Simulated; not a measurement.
# CuO2 (Cmcm): relaxation of cell and atoms with PBEsol

Aim: the relaxation of cell and atoms of CuO2 with PBEsol.

Everything below comes from runs of the program. Logs are shortened: lines on timing, memory, paths and dates and some standing lists are left out, and cuts for length are marked.

## (1) The crystal as given

It takes space group Cmcm (No. 63, orthorhombic). The conventional cell has a = 2.825 Å, b = 10.421 Å, c = 4.343 Å, α = 90.00°, β = 90.00°, γ = 90.00°. Cu (site symmetry m2m) is surrounded by 4 O at 1.86 to 1.90 Å. O (site symmetry m2m) has 2 Cu at 1.90 Å as nearest neighbours. O (site symmetry m2m) is surrounded by 2 Cu at 1.86 Å.

The cell comes from a database or a generator and needn't be the stable form of this composition.

## (2) Relaxation of cell and atoms, PBEsol

The input, input.yaml:

```yaml
crystal:
  lattice:
    - [1.412615, -5.210747, 0.0]
    - [1.412615, 5.210747, 0.0]
    - [0.0, 0.0, 4.343424]
  atoms:
    - { symbol: Cu, position: [0.167253, 0.832747, 0.75] }
    - { symbol: Cu, position: [0.832747, 0.167253, 0.25] }
    - { symbol: O, position: [0.78897, 0.21103, 0.75] }
    - { symbol: O, position: [0.21103, 0.78897, 0.25] }
    - { symbol: O, position: [0.551486, 0.448514, 0.75] }
    - { symbol: O, position: [0.448514, 0.551486, 0.25] }
hamiltonian:
  xc: pbesol
  pseudopotentials: { kind: paw }
kpoints:
  mp_grid: { grid: [10, 10, 6] }
scf:
  occupations: { method: fermi_dirac, width: 0.05 }
output:
  forces: true
  stress: true
  eigenvalues: true
  write_density: true
  write_potential: true
  elf: true
  volumetric_format: npy
relax:
  f_tol: 0.01
  max_steps: 40
  cell: { stress_tol: 0.05 }
```

Potentials or basis: built-in PAW.

The run is started by

```bash
$ dft run input.yaml --threads 2 --pin off --max-ram 5632MiB --backend cpu --events-out ev --progress --plain --runs-dir out
```

What it wrote:

```text
Warning: RAYON_NUM_THREADS=2 ignored (pool sized by the plan → 2); use --threads N
Engine: dft, x86_64-unknown-linux-gnu
Pseudopotentials: kind: paw
Pseudopotential: Cu, paw, valence charge 19, recommended cutoff 420 eV (normal), Cu.paw
Pseudopotential: O, paw, valence charge 6, recommended cutoff 420 eV (normal), O.paw
Functional definition: PBEsol
  exchange = pbesol_x
  correlation = pbesol_c
Crystal: 6 atoms, lattice volume = 63.942 Å³
Basis set: ecut = 420 eV, 1259 PW (Γ), exchange–correlation on 80×80×60 points (8 copies of the dense FFT grid, shifted against one another)
Bands: 38, of which v1, the nominal top of the filled ones, is band 31 counted from 1 (30 counted from 0)
Symmetry: 8 space group operations
Space group: Cmcm (ITA 63), of the structure as read, at distance tolerance 4.0e-5 Å
k-points: 124 of 600
Non-local potential: Cu, projectors of the file, l = 0: 3, l = 1: 2, l = 2: 3, l = 3: 1
Non-local potential: O, projectors of the file, l = 0: 2, l = 1: 2, l = 2: 1
PAW form: soft (Blöchl's): semilocal exchange-correlation on the pseudo side does not see the compensation charge
PAW frozen core: Cu, regenerated for the run's functional, and the local potential with it (the file was generated under x = pbe(κ = 0.804, μ = 0.2195149727645171), c = pbe(β = 0.06672455060314922))
PAW frozen core: O, regenerated for the run's functional, and the local potential with it (the file was generated under x = pbe(κ = 0.804, μ = 0.2195149727645171), c = pbe(β = 0.06672455060314922))
PAW one-centre angular grid: Cu, 590 points (default); XC on 64 Gauss nodes
PAW one-centre angular grid: O, 110 points (default); XC on 64 Gauss nodes
Initial density: superposition of atomic densities (neutral atoms: chi_scale 0, normalization atom), corrected by the library's trained network
Initial wavefunctions: pseudopotential atomic-orbital guess
Functional: x = pbesol(κ = 0.804, μ = 0.12345679012345678), c = pbesol(β = 0.046)
SCF iter   1: F=—  HF=-15411.097390 eV  |F-HF|=—  |Δ(HF+E_count)|=         —  Δρ=1.56e-2  dr2=8.48e-2  ethr=1.77e-3  ⟨swp⟩=5.7  Hψ=18035  notcnv=0
preconditioner: auto → LDOS  [metal: Δε(μ)=0.003 eV  Ē_g=11.872 eV  σ=0.050 eV  W_gap=0.02  n_scr=14 (ndim 8)  ℏωp=31.5 eV  f_vac=0.120  D(μ)=4.48/eV (n_scr^D=44)  β→1.0]
SCF iter   2: F=—  HF=-15411.095567 eV  |F-HF|=—  |Δ(HF+E_count)|=   1.82e-3  Δρ=1.78e-2  dr2=9.97e-2  ethr=1.37e-4  ⟨swp⟩=2.0  Hψ=10417  notcnv=0
SCF iter   3: F=—  HF=-15411.067592 eV  |F-HF|=—  |Δ(HF+E_count)|=   2.80e-2  Δρ=6.39e-3  dr2=1.93e-2  ethr=1.37e-4  ⟨swp⟩=2.0  Hψ=9179  notcnv=0
SCF iter   4: F=—  HF=-15411.065651 eV  |F-HF|=—  |Δ(HF+E_count)|=   1.94e-3  Δρ=1.59e-3  dr2=1.05e-3  ethr=3.11e-5  ⟨swp⟩=1.9  Hψ=4930  notcnv=0
SCF iter   5: F=—  HF=-15411.065524 eV  |F-HF|=—  |Δ(HF+E_count)|=   1.27e-4  Δρ=4.75e-4  dr2=1.09e-4  ethr=1.69e-6  ⟨swp⟩=2.0  Hψ=6898  notcnv=0
SCF iter   6: F=—  HF=-15411.065516 eV  |F-HF|=—  |Δ(HF+E_count)|=   7.80e-6  Δρ=1.73e-4  dr2=1.54e-5  ethr=1.76e-7  ⟨swp⟩=1.0  Hψ=4712  notcnv=0
SCF iter   7: F=—  HF=-15411.065609 eV  |F-HF|=—  |Δ(HF+E_count)|=   9.29e-5  Δρ=6.95e-5  dr2=2.34e-6  ethr=2.49e-8  ⟨swp⟩=1.0  Hψ=4712  notcnv=0
SCF iter   8: F=—  HF=-15411.065609 eV  |F-HF|=—  |Δ(HF+E_count)|=   2.26e-7  Δρ=2.45e-5  dr2=2.59e-7  ethr=3.78e-9  ⟨swp⟩=1.0  Hψ=4713  notcnv=0
SCF iter   9: F=-15411.065609 eV  HF=-15411.065609 eV  |F-HF|=4.96e-8  |Δ(HF+E_count)|=   9.27e-9  Δρ=9.43e-6  dr2=5.00e-8  ethr=1.61e-10  ⟨swp⟩=7.1  Hψ=26557  notcnv=0
SCF 1 converged in 9 iterations: F = -15411.065609 eV  dr2 = 5.00e-8
relax step   1: F+E_penalty+E_count = -15411.06560895 eV  Δ(F+E_penalty+E_count) = +0.000e0 eV  max|allowed force component| = 5.173e-1 eV/Å  Δτ_max = 0.0000 Å  P = -8.724 GPa  Ω = 63.942 Å³  (9 SCF iters, dr2 threshold 1.00e-7 eV, accepted)
[... 175 lines left out ...]
SCF iter   3: F=—  HF=-15411.229166 eV  |F-HF|=—  |Δ(HF+E_count)|=   2.81e-5  Δρ=3.69e-4  dr2=5.89e-5  ethr=1.47e-7  ⟨swp⟩=2.0  Hψ=7557  notcnv=0
SCF iter   4: F=—  HF=-15411.229158 eV  |F-HF|=—  |Δ(HF+E_count)|=   7.68e-6  Δρ=1.35e-4  dr2=7.73e-6  ethr=9.50e-8  ⟨swp⟩=1.0  Hψ=4712  notcnv=0
SCF iter   5: F=—  HF=-15411.229155 eV  |F-HF|=—  |Δ(HF+E_count)|=   3.31e-6  Δρ=8.43e-5  dr2=2.86e-6  ethr=1.25e-8  ⟨swp⟩=1.0  Hψ=4712  notcnv=0
SCF iter   6: F=—  HF=-15411.229154 eV  |F-HF|=—  |Δ(HF+E_count)|=   3.32e-7  Δρ=1.93e-5  dr2=1.61e-7  ethr=4.61e-9  ⟨swp⟩=1.0  Hψ=4712  notcnv=0
SCF iter   7: F=-15411.229154 eV  HF=-15411.229154 eV  |F-HF|=1.55e-8  |Δ(HF+E_count)|=   1.02e-8  Δρ=6.82e-6  dr2=1.68e-8  ethr=8.59e-11  ⟨swp⟩=7.0  Hψ=26368  notcnv=0
SCF 15 converged in 7 iterations: F = -15411.229154 eV  dr2 = 1.68e-8
relax step  15: F+E_penalty+E_count = -15411.22915442 eV  Δ(F+E_penalty+E_count) = -7.352e-4 eV  max|allowed force component| = 3.409e-3 eV/Å  Δτ_max = 0.0020 Å  P = +0.003 GPa  Ω = 55.810 Å³  energy of the carried Pulay correction = +6.579e-4 eV  (7 SCF iters, dr2 threshold 5.33e-8 eV, accepted)
iter 1 solved again at ethr=1.41e-7 eV; its pass at ethr=3.10e-3 eV (dr2=8.72e-5 eV) is discarded
SCF iter   1: F=—  HF=-15411.228504 eV  |F-HF|=—  |Δ(HF+E_count)|=         —  Δρ=3.00e-5  dr2=9.95e-8  ethr=1.41e-7  ⟨swp⟩=3.1  Hψ=28895  notcnv=0
preconditioner: auto → LDOS  [metal: Δε(μ)=0.008 eV  Ē_g=12.405 eV  σ=0.050 eV  W_gap=0.04  n_scr=14 (ndim 8)  ℏωp=33.7 eV  f_vac=0.025  D(μ)=4.28/eV (n_scr^D=44)  β→1.0]
SCF iter   2: F=—  HF=-15411.228516 eV  |F-HF|=—  |Δ(HF+E_count)|=   1.21e-5  Δρ=8.44e-6  dr2=2.32e-8  ethr=1.61e-10  ⟨swp⟩=2.3  Hψ=8326  notcnv=0
SCF iter   3: F=—  HF=-15411.228516 eV  |F-HF|=—  |Δ(HF+E_count)|=   4.78e-9  Δρ=1.73e-6  dr2=6.65e-10  ethr=3.75e-11  ⟨swp⟩=2.0  Hψ=7311  notcnv=0
SCF iter   4: F=—  HF=-15411.228516 eV  |F-HF|=—  |Δ(HF+E_count)|=  4.73e-11  Δρ=1.74e-6  dr2=1.02e-9  ethr=1.00e-12  ⟨swp⟩=6.5  Hψ=24087  notcnv=0
SCF iter   5: F=-15411.228516 eV  HF=-15411.228516 eV  |F-HF|=1.09e-11  |Δ(HF+E_count)|=  2.13e-10  Δρ=1.84e-7  dr2=9.83e-12  ethr=1.00e-12  ⟨swp⟩=4.1  Hψ=23665  notcnv=0
SCF 16 converged in 5 iterations: F = -15411.228516 eV  dr2 = 9.83e-12
relax step  16: F+E_penalty+E_count = -15411.22851597 eV  Δ(F+E_penalty+E_count) = +6.385e-4 eV  max|allowed force component| = 3.488e-3 eV/Å  Δτ_max = 0.0000 Å  P = -0.005 GPa  Ω = 55.810 Å³  stress off target by 4.28e-2 GPa  SCF on the basis re-selected at this cell (its energy is not comparable with the rows above)  (5 SCF iters)
basis re-selected at this cell: Δ(F+E_penalty+E_count) = +6.385e-4 eV, ΔP = -0.008 GPa vs the last step (what re-selecting the basis moved, of the pressure what is left beyond the Pulay correction that the steps carried, after the strain that the cell walked since its last selection, with what the two solves' SCF thresholds leave and, on support functions, any second-order correction that the steps lacked; it is no measure of the basis error at this ecutwfc). This SCF's stress stands 4.28e-2 GPa from its target on what of the cell is left free (relax.cell.stress_tol is 5.00e-2 GPa) and its largest allowed force component is 3.49e-3 eV/Å (relax.f_tol is 1.00e-2 eV/Å): within both
SCF converged after 5 iterations
Free energy (F): -15411.228516 eV
Harris-Foulkes:  -15411.228516 eV  (|F-HF|=1.09e-11)
Internal energy: -15411.192439 eV  (E = F + TS)
E sigma→0 (E₀):  -15411.210478 eV
Entropy (-TS):   -0.036077 eV (-6.013 meV/atom)
Fermi energy:    9.842972 eV
--- Per-component energies (eV) ---
  E_band       = -979.081182
  E_kinetic    = 1277.874518
  E_local      = -11106.062869  (includes V_loc(G=0)·N_el)
  E_nonlocal   = 953.978331
  E_hartree    = 4741.681848
  E_xc         = -465.827514
  E_vxc        = -599.946617  (∫ρ·V_xc dr)
  E_paw        = -3832.191955  (= ΣΔE_a)
  E_vpaw       = -988.297462  (= ΣTr[D̂ρ^β])
  E_aug_tail   = 0.009422  (compensation charges beyond the density's cutoff)
  E_ewald      = -6981.207777
  E_core_change = 0.553556  (= ΣΔE_core)
  E_smearing   = -0.036077  (= −TS)
  E_closure    = -0.000000  (closes the sum)
  Σ components = -15411.228516   (vs F -15411.228516, Δ=0.00e0)
--- Forces (eV/Å), atoms counted from 1 ---
  atom   1  Cu    -0.00000000     0.00348810    -0.00000000
  atom   2  Cu     0.00000000    -0.00348810     0.00000000
  atom   3  O     -0.00000000    -0.00126655    -0.00000000
  atom   4  O      0.00000000     0.00126655     0.00000000
  atom   5  O      0.00000000    -0.00082330     0.00000000
  atom   6  O     -0.00000000     0.00082330    -0.00000000
  max |Σ_I F_I| component: 2.17e-19 eV/Å
--- Stress (GPa, compression-positive) ---
        0.030077       0.000000      -0.000000
        0.000000      -0.001960      -0.000000
       -0.000000      -0.000000      -0.042821
  P = ⅓ Tr σ = -0.0049 GPa (-0.049 kbar)
--- Band table (eV; the first three rows and the last of 124) ---
  k-point 0: bands = ["-103.5383", "-103.5377", "-61.2546", "-61.2526", "-61.1582", "-61.1540", "-60.6604", "-60.6549", "-10.2320", "-8.4783", "-7.9854", "-6.9989", "2.8583", "3.0841", "3.4636", "3.8722", "3.9805", "4.1921", "6.3642", "6.5559", "6.5720", "6.7971", "7.0419", "7.2046", "7.2676", "7.7905", "8.0470", "8.3439", "8.4095", "8.8249", "8.8756", "10.3077", "10.5438", "10.7599", "15.7509", "20.0515", "20.3957", "21.2109"]
  k-point 1: bands = ["-103.5383", "-103.5377", "-61.2545", "-61.2527", "-61.1579", "-61.1542", "-60.6601", "-60.6553", "-10.1028", "-8.3857", "-8.1584", "-7.1093", "2.6680", "3.2314", "3.3883", "3.8793", "3.9760", "4.6656", "6.1452", "6.4696", "6.5217", "6.6902", "7.0668", "7.2312", "7.3421", "7.3891", "7.8017", "8.3353", "8.4374", "9.0171", "9.6212", "10.2651", "10.3427", "10.7258", "16.1636", "19.8256", "20.0353", "21.9562"]
  k-point 2: bands = ["-103.5381", "-103.5378", "-61.2541", "-61.2531", "-61.1571", "-61.1550", "-60.6591", "-60.6563", "-9.7364", "-8.6167", "-8.1286", "-7.3952", "2.6040", "3.1657", "3.5900", "3.9003", "3.9595", "5.1167", "5.5118", "6.3435", "6.4667", "6.5451", "7.1208", "7.1306", "7.5612", "7.5734", "7.7999", "8.2078", "8.5187", "9.3919", "9.4935", "10.2294", "10.4288", "10.6399", "17.1898", "19.5237", "19.5746", "21.1026"]
  k-point 123: bands = ["-103.5380", "-103.5380", "-61.2536", "-61.2536", "-61.1561", "-61.1561", "-60.6577", "-60.6577", "-8.8654", "-8.8654", "-8.2167", "-8.2167", "4.0138", "4.0138", "4.0238", "4.0238", "4.1346", "4.1346", "5.3550", "5.3550", "6.2853", "6.2853", "6.9627", "6.9627", "7.4220", "7.4220", "7.6414", "7.6414", "8.9034", "8.9034", "10.0153", "10.0153", "10.7750", "10.7750", "19.1663", "19.1663", "19.8787", "19.8787"]
--- Relaxed structure (13 steps of the walk, 13 accepted, 3 SCFs on fresh bases) ---
  F+E_penalty+E_count = -15411.22851597 eV   max|allowed force component| = 3.488e-3 eV/Å   (the final SCF, on the basis selected at the relaxed cell)
  cell:  # Å, volume = 55.8096 Å³
    - [1.4128970574200135, -4.842366596425277, 3.8085501256191796e-17]
    - [1.4128970574200135, 4.842366596425277, -3.8085501256191784e-17]
    - [1.1557830481079145e-32, -3.1746212243306685e-17, 4.078598979617646]
  atoms:
    - { symbol: Cu, position: [0.15926655711743015, 0.8407334428825699, 0.7499999999999999] }
    - { symbol: Cu, position: [0.8407334428825699, 0.15926655711743015, 0.25] }
    - { symbol: O, position: [0.7905885982252285, 0.20941140177477152, 0.7499999999999999] }
    - { symbol: O, position: [0.20941140177477152, 0.7905885982252285, 0.25] }
    - { symbol: O, position: [0.532552977177377, 0.4674470228226229, 0.7499999999999999] }
    - { symbol: O, position: [0.4674470228226229, 0.532552977177377, 0.25] }
```

Wall time 1.8 min (2 threads of Intel Xeon Platinum 8375C at 2.90GHz (Ice Lake), shared host); peak memory 0.61 GiB.

What came out:

```
Free energy                            : -15411.2285 eV
Relaxed volume                         : 9.30 Å³/atom
Relaxed cell                           : a = 5.044 Å, b = 5.044 Å, c = 4.079 Å, α = 90.00°, β = 90.00°, γ = 147.47°
Space group after relaxing (to 0.05 Å) : Cmcm (No. 63)
Energy gained by relaxing              : 27.2 meV/atom
Ionic steps                            : 16
Pressure after relaxing                : 0.0 GPa
Largest force after relaxing           : 0.003 eV/Å
Band gap on the k mesh                 : none (metal or under the smearing width)
```

Forces on the atoms (eV/Å):
```
Cu   0.000  0.003  0.000
Cu   0.000 -0.003  0.000
O    0.000 -0.001  0.000
O    0.000  0.001  0.000
O    0.000 -0.001  0.000
O    0.000  0.001  0.000
```

The path:
```csv
step,energy change (eV),largest force (eV/Å),volume (Å³)
1,0.0000,0.5173,63.94
2,-0.1238,0.2581,60.37
3,-0.1720,0.2093,56.26
4,-0.1703,0.0990,57.88
5,-0.1746,0.0748,57.51
6,-0.1767,0.0502,57.34
7,-0.1824,0.0204,56.71
8,-0.1830,0.0089,56.66
9,-0.1829,0.0076,56.67
10,-0.1829,0.0007,56.67
11,-0.1607,0.0025,56.67
12,-0.1677,0.0068,55.78
13,-0.1671,0.0071,55.92
14,-0.1628,0.0069,55.92
15,-0.1635,0.0034,55.81
16,-0.1629,0.0035,55.81
```

Final structure:
```xyz
6
Lattice="1.4129 -4.8424 0.0000 1.4129 4.8424 0.0000 0.0000 0.0000 4.0786" Properties=species:S:1:pos:R:3 pbc="T T T"
Cu    1.4129    3.2999    3.0589
Cu    1.4129   -3.2999    1.0196
O     1.4129   -2.8143    3.0589
O     1.4129    2.8143    1.0196
O     1.4129   -0.3153    3.0589
O     1.4129    0.3153    1.0196
```

Caveat: the plane-wave basis is chosen anew once the cell has moved, so the energies of steps on either side of that aren't comparable; the pressure holds a Pulay correction of +1.0 GPa for the finite cutoff; the run has no spin polarisation; semilocal functionals often make such compounds metallic where correlation or magnetic order opens a gap, which also shifts bond lengths; the PAW data sets come from PBE, with cores solved anew for the run's functional, which leaves a small shift of forces and pressure. With open d or f shells a metallic result of PBEsol can be an artefact of self-interaction; +U or a hybrid may open a gap.

## (3) The reference run

An earlier run on the cell as given: functional PBEsol; potentials or basis built-in PAW; cutoff 420 eV (not typed: the program's choice for these potentials); k mesh 10 × 10 × 6; occupations fermi-dirac, width 0.05 eV; no spin polarisation.

- Pressure: -8.7 GPa
- Largest force: 0.517 eV/Å
- Band gap on the k mesh: none (metal or under the smearing width)
